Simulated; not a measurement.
**C₂H₈AlClS: single points with varied inputs**

Aim: run C₂H₈AlClS under a spread of inputs, and see what each costs and gives.

Program: an electronic-structure code, Gaussian basis. Level of theory: the settings change from run to run. These are calculated values, not measurements.

## 1. The geometry

An earlier PBE0-D4 in a triple-zeta def2 set relaxation fixed the geometry.

SMILES `[CH3][Al-]([CH3])([SH2+])[Cl]`, 13 atoms, charge 0, spin multiplicity 1.

Atoms are counted from 1 here; the program's logs count them from 0.

Bond lengths: C1–Al2 1.956 Å, C1–H6 1.095 Å, C1–H7 1.094 Å, C1–H8 1.095 Å, Al2–C3 1.953 Å, Al2–S4 2.567 Å, Al2–Cl5 2.149 Å, C3–H9 1.095 Å, C3–H10 1.095 Å, C3–H11 1.093 Å, S4–H12 1.343 Å, S4–H13 1.345 Å. Angles: Al2–C1–H6 112.3°, Al2–C1–H7 112.5°, Al2–C1–H8 110.2°, H6–C1–H7 108.1°, H6–C1–H8 106.8°, H7–C1–H8 106.7°, C1–Al2–C3 123.1°, C1–Al2–S4 101.1°, C1–Al2–Cl5 115.1°, C3–Al2–S4 100.0°, C3–Al2–Cl5 116.1°, S4–Al2–Cl5 92.3°, Al2–C3–H9 110.4°, Al2–C3–H10 112.3°, Al2–C3–H11 112.1°, H9–C3–H10 106.8°, H9–C3–H11 107.0°, H10–C3–H11 108.0° and more.

## 2. wB97M-V/pcseg-2

in.yaml

```yaml
crystal:
  periodic: [false, false, false]
  atoms:
    - {symbol: C, position_ang: [-1.617350, -0.603266, -0.435699]}
    - {symbol: Al, position_ang: [0.124554, 0.283056, -0.521964]}
    - {symbol: C, position_ang: [1.817652, -0.689870, -0.538942]}
    - {symbol: S, position_ang: [0.249950, 1.358022, 1.806255]}
    - {symbol: Cl, position_ang: [0.125071, 2.196448, -1.500686]}
    - {symbol: H, position_ang: [-1.636955, -1.409134, 0.305414]}
    - {symbol: H, position_ang: [-2.429764, 0.091316, -0.203206]}
    - {symbol: H, position_ang: [-1.858607, -1.057565, -1.402810]}
    - {symbol: H, position_ang: [1.972258, -1.169004, -1.511601]}
    - {symbol: H, position_ang: [1.847265, -1.484634, 0.213609]}
    - {symbol: H, position_ang: [2.673323, -0.030800, -0.368450]}
    - {symbol: H, position_ang: [-0.877019, 2.070497, 1.641054]}
    - {symbol: H, position_ang: [-0.369977, 0.410335, 2.531824]}
basis:
  gaussian: {orbitals: pcseg-2}
hamiltonian: {xc: {name: wB97M-V}}
```

Started as:

```bash
$ dft run in.yaml --threads 4 --pin off --events-out ev --progress --plain --max-ram 10444MiB
```

The log of the run (excerpt; [...] marks lines left out):

```text
Functional definition: wB97M-V
  name "wB97M-V"
  cite "Mardirossian & Head-Gordon, J. Chem. Phys. 144, 214110 (2016) doi:10.1063/1.4952647"
  cite "Becke, J. Chem. Phys. 107, 8554 (1997) doi:10.1063/1.475007"
  cite "Vydrov & Van Voorhis, J. Chem. Phys. 133, 244103 (2010) doi:10.1063/1.3521275"
  # Of w^i u^j: cxij and so on, Table III.
[...]
  gx(w, u) = 1 - cx + cx01*u + cx10*w
  gss(w, u) = css00 + css04*u^4 + css10*w + css20*w^2 + css43*w^4*u^3
  gos(w, u) = cos00 + cos10*w + (cos20 + cos21*u)*w^2 + (cos60 + cos61*u)*w^6
[...]
      + integral(e_c_pw_mod_opposite_spin*gos(b97_w_opposite, b97_u_opposite)) + vv10(b, c)
1524 factors; their error is unknown
360 factors; integrals over basis functions are off by at most 2.4e-5 eV
[...]
mean field -32161.24770559 eV, -1181.9040535039 hartree, gradient 2.2e-5 eV, S^2 0.000000; 0 other end points of the search recorded, 0 dependent functions left out
reference -32161.24777648 eV, -1181.9040561088 hartree; 33, 33 occupied and 241, 241 virtual orbitals, 1524 factors
Total energy: -32161.24777648 eV, -1181.9040561088 hartree
```

Wall time 11 s (4 threads of Arm Neoverse V1, shared host); peak memory 0.82 GiB.

## 3. rPW86-PBE/aug-pcseg-2

This run has charge -1, multiplicity 2, finite nuclei, the search for lower states set to off.

in.yaml, as its differences from that of step 2:

```diff
@@ -17,3 +17,7 @@
 basis:
-  gaussian: {orbitals: pcseg-2}
-hamiltonian: {xc: {name: wB97M-V}}
+  gaussian: {orbitals: aug-pcseg-2, nuclear_model: gaussian}
+total_charge: -1
+magnetization: {spin_polarized: true, initial_magnetization: 1}
+hamiltonian: {xc: {name: rPW86-PBE}}
+scf: {lower_state_search: off}
+output: {forces: true}
```

The command is unchanged.

The log of the run (excerpt; [...] marks lines left out):

```text
Functional definition: rPW86-PBE
  name "rPW86-PBE"
  cite "Murray, Lee & Langreth, J. Chem. Theory Comput. 5, 2754 (2009) doi:10.1021/ct900365q"
  cite "Perdew, Burke & Ernzerhof, Phys. Rev. Lett. 77, 3865 (1996) doi:10.1103/PhysRevLett.77.3865"
  parent pbe
[...]
1861 factors; their error is unknown
[...]
mean field -32197.98691770 eV, -1183.2541946461 hartree, gradient 5.3e-6 eV, S^2 0.750367; 0 other end points of the search recorded, 0 dependent functions left out
[...]
reference -32197.98703842 eV, -1183.2541990826 hartree; 34, 33 occupied and 392, 393 virtual orbitals, 1861 factors
Total energy: -32197.98703842 eV, -1183.2541990826 hartree
Atom 0 at    -1.617350    -0.603266    -0.435699 Å, force    -0.087809    -0.115769    -0.207166 eV/Å
Atom 1 at     0.124554     0.283056    -0.521964 Å, force    -0.062374    -0.088030     0.657638 eV/Å
[...]
Atom 5 at    -1.636955    -1.409134     0.305414 Å, force     0.016548    -0.046976     0.115940 eV/Å
Atom 6 at    -2.429764     0.091316    -0.203206 Å, force    -0.064570     0.092719     0.071481 eV/Å
Atom 7 at    -1.858607    -1.057565    -1.402810 Å, force    -0.078868    -0.102537    -0.171505 eV/Å
Atom 8 at     1.972258    -1.169004    -1.511601 Å, force     0.069758    -0.109755    -0.179334 eV/Å
Atom 9 at     1.847265    -1.484634     0.213609 Å, force    -0.021338    -0.053498     0.111680 eV/Å
Atom 10 at     2.673323    -0.030800    -0.368450 Å, force     0.093973     0.081260     0.046447 eV/Å
Atom 11 at    -0.877019     2.070497     1.641054 Å, force    -0.722876     0.549158    -0.078509 eV/Å
Atom 12 at    -0.369977     0.410335     2.531824 Å, force    -0.258685    -0.573746     0.459586 eV/Å
Dipole moment:     0.537924     0.115830    -1.305515 e Å
Checks for a lower state left out: stability, starts, cluster_reference, orbital_swaps, neighbouring_geometries, increment
```

It took 22 s on 4 threads of Arm Neoverse V1, shared host; peak memory 1.1 GiB.

Largest force 0.968 eV/Å, ⟨S²⟩ 0.750.

## 4. BCCD(T)/def2-mTZVPP

Options: 1 DIIS vectors.

in.yaml, as its differences from that of step 3:

```diff
@@ -17,7 +17,4 @@
 basis:
-  gaussian: {orbitals: aug-pcseg-2, nuclear_model: gaussian}
-total_charge: -1
-magnetization: {spin_polarized: true, initial_magnetization: 1}
-hamiltonian: {xc: {name: rPW86-PBE}}
-scf: {lower_state_search: off}
-output: {forces: true}
+  gaussian: {orbitals: def2-mTZVPP}
+hamiltonian: {xc: {name: HF}}
+correlation: {method: bccd_t, diis_vectors: 1}
```

Launched as before.

The log of the run (excerpt; [...] marks lines left out):

```text
Functional definition: HF
  name "HF"
  cite "Fock, Z. Phys. 61, 126 (1930) doi:10.1007/BF01340294"
  parent pbe
[...]
1418 factors; integrals over basis functions are off by at most 1.1e-3 eV
[...]
mean field -32095.50079138 eV, -1179.4878989716 hartree, gradient 8.8e-6 eV, S^2 0.000000; 0 other end points of the search recorded, 0 dependent functions left out
17 core orbitals not correlated: weight in the atoms' cores, before any rotation towards them, 1.000 or more for the frozen orbitals, at most 0.000 for the correlated occupied ones
reference -32095.50079138 eV, -1179.4878989716 hartree; 16, 16 occupied and 121, 121 virtual orbitals, 1418 factors
second order -18.71318604 eV of doubles, -0.00000000 eV of singles
cycle   1  -20.02912985 eV  change    -1.3e0 eV  update   8.6e-2
[...]
cycle  12  -20.53625232 eV  change   -1.1e-5 eV  update   9.0e-6
perturbative correction -0.64568286 eV, -0.0237284075 hartree
Total energy: -32116.68272657 eV, -1180.2663207320 hartree
```

It took 24 s on 4 threads of Arm Neoverse V1, shared host; peak memory 1.5 GiB.

## 5. SPW92/ANO-RCC-VTZP

Options: charge -1, multiplicity 2.

in.yaml, as its differences from that of step 4:

```diff
@@ -17,4 +17,6 @@
 basis:
-  gaussian: {orbitals: def2-mTZVPP}
-hamiltonian: {xc: {name: HF}}
-correlation: {method: bccd_t, diis_vectors: 1}
+  gaussian: {orbitals: ANO-RCC-VTZP}
+total_charge: -1
+magnetization: {spin_polarized: true, initial_magnetization: 1}
+hamiltonian: {xc: {name: SPW92}}
+output: {forces: true}
```

Same command.

The log of the run (excerpt; [...] marks lines left out):

```text
Functional definition: SPW92
  name "SPW92"
  cite "Dirac, Proc. Camb. Phil. Soc. 26, 376 (1930) doi:10.1017/S0305004100016108"
  cite "Slater, Phys. Rev. 81, 385 (1951) doi:10.1103/PhysRev.81.385"
  cite "Perdew & Wang, Phys. Rev. B 45, 13244 (1992) doi:10.1103/PhysRevB.45.13244"
[...]
1926 factors; their error is unknown
[...]
mean field -32116.92342573 eV, -1180.2751662630 hartree, gradient 3.8e-5 eV, S^2 0.750289; 7 other end points of the search recorded, 0 dependent functions left out
[...]
reference -32116.92347748 eV, -1180.2751681646 hartree; 34, 33 occupied and 240, 241 virtual orbitals, 1926 factors
Total energy: -32116.92347748 eV, -1180.2751681646 hartree
Relativity: scalar
Atom 0 at    -1.617350    -0.603266    -0.435699 Å, force     0.341874     0.128001    -0.250286 eV/Å
Atom 1 at     0.124554     0.283056    -0.521964 Å, force    -0.075443    -0.058283     0.843182 eV/Å
[...]
Atom 3 at     0.249950     1.358022     1.806255 Å, force     1.414819     0.025626    -0.692452 eV/Å
Atom 4 at     0.125071     2.196448    -1.500686 Å, force     0.028317     0.076401    -0.209656 eV/Å
Atom 5 at    -1.636955    -1.409134     0.305414 Å, force     0.077039    -0.150016     0.269326 eV/Å
Atom 6 at    -2.429764     0.091316    -0.203206 Å, force    -0.164098     0.257996     0.136198 eV/Å
Atom 7 at    -1.858607    -1.057565    -1.402810 Å, force    -0.084708    -0.163819    -0.346963 eV/Å
Atom 8 at     1.972258    -1.169004    -1.511601 Å, force     0.060060    -0.172587    -0.350977 eV/Å
Atom 9 at     1.847265    -1.484634     0.213609 Å, force    -0.084152    -0.154908     0.258753 eV/Å
Atom 10 at     2.673323    -0.030800    -0.368450 Å, force     0.197886     0.233899     0.088055 eV/Å
Atom 11 at    -0.877019     2.070497     1.641054 Å, force    -0.993988     0.672124    -0.152483 eV/Å
Atom 12 at    -0.369977     0.410335     2.531824 Å, force    -0.450923    -0.840924     0.599031 eV/Å
Dipole moment:     0.296721     0.074054    -0.779583 e Å
```

Run time: 13 s. Hardware: 4 threads of Arm Neoverse V1, shared host; peak memory 1 GiB.

Largest force 1.575 eV/Å, ⟨S²⟩ 0.750.

## 6. wB97X-V/def2-TZVP

in.yaml, as its differences from that of step 5:

```diff
@@ -17,6 +17,4 @@
 basis:
-  gaussian: {orbitals: ANO-RCC-VTZP}
-total_charge: -1
-magnetization: {spin_polarized: true, initial_magnetization: 1}
-hamiltonian: {xc: {name: SPW92}}
+  gaussian: {orbitals: def2-TZVP}
+hamiltonian: {xc: {name: wB97X-V}}
 output: {forces: true}
```

Same command.

The log of the run (excerpt; [...] marks lines left out):

```text
Functional definition: wB97X-V
  name "wB97X-V"
  cite "Mardirossian & Head-Gordon, Phys. Chem. Chem. Phys. 16, 9904 (2014) doi:10.1039/C3CP54374A"
  cite "Becke, J. Chem. Phys. 107, 8554 (1997) doi:10.1063/1.475007"
  cite "Vydrov & Van Voorhis, J. Chem. Phys. 133, 244103 (2010) doi:10.1063/1.3521275"
[...]
      + integral(e_c_pw_opposite_spin*poly(b97_u_opposite, cos0, cos1)) + vv10(b, c)
1505 factors; their error is unknown
393 factors; integrals over basis functions are off by at most 1.1e-5 eV
[...]
mean field -32159.07267977 eV, -1181.8241227792 hartree, gradient 4.5e-5 eV, S^2 0.000000; 0 other end points of the search recorded, 0 dependent functions left out
[...]
reference -32159.07267747 eV, -1181.8241226947 hartree; 33, 33 occupied and 188, 188 virtual orbitals, 1505 factors
Total energy: -32159.07267747 eV, -1181.8241226947 hartree
[...]
Atom 3 at     0.249950     1.358022     1.806255 Å, force    -0.131515    -0.018207     0.079769 eV/Å
Atom 4 at     0.125071     2.196448    -1.500686 Å, force    -0.003576     0.005765    -0.015927 eV/Å
Atom 5 at    -1.636955    -1.409134     0.305414 Å, force    -0.011300    -0.044051     0.037842 eV/Å
Atom 6 at    -2.429764     0.091316    -0.203206 Å, force    -0.048249     0.032144     0.013823 eV/Å
Atom 7 at    -1.858607    -1.057565    -1.402810 Å, force    -0.019355    -0.023539    -0.038490 eV/Å
Atom 8 at     1.972258    -1.169004    -1.511601 Å, force     0.018879    -0.027936    -0.039662 eV/Å
Atom 9 at     1.847265    -1.484634     0.213609 Å, force     0.010219    -0.043625     0.038887 eV/Å
Atom 10 at     2.673323    -0.030800    -0.368450 Å, force     0.046483     0.030427     0.010518 eV/Å
Atom 11 at    -0.877019     2.070497     1.641054 Å, force     0.066376    -0.009519     0.002648 eV/Å
Atom 12 at    -0.369977     0.410335     2.531824 Å, force     0.054074     0.040714    -0.026832 eV/Å
Dipole moment:    -0.199215    -0.183603     0.844805 e Å
```

Run time: 11 s. Hardware: 4 threads of Arm Neoverse V1, shared host; peak memory 0.87 GiB.

Largest force 0.155 eV/Å, dipole 4.26 D.

(Continued in part 2 of 2.)
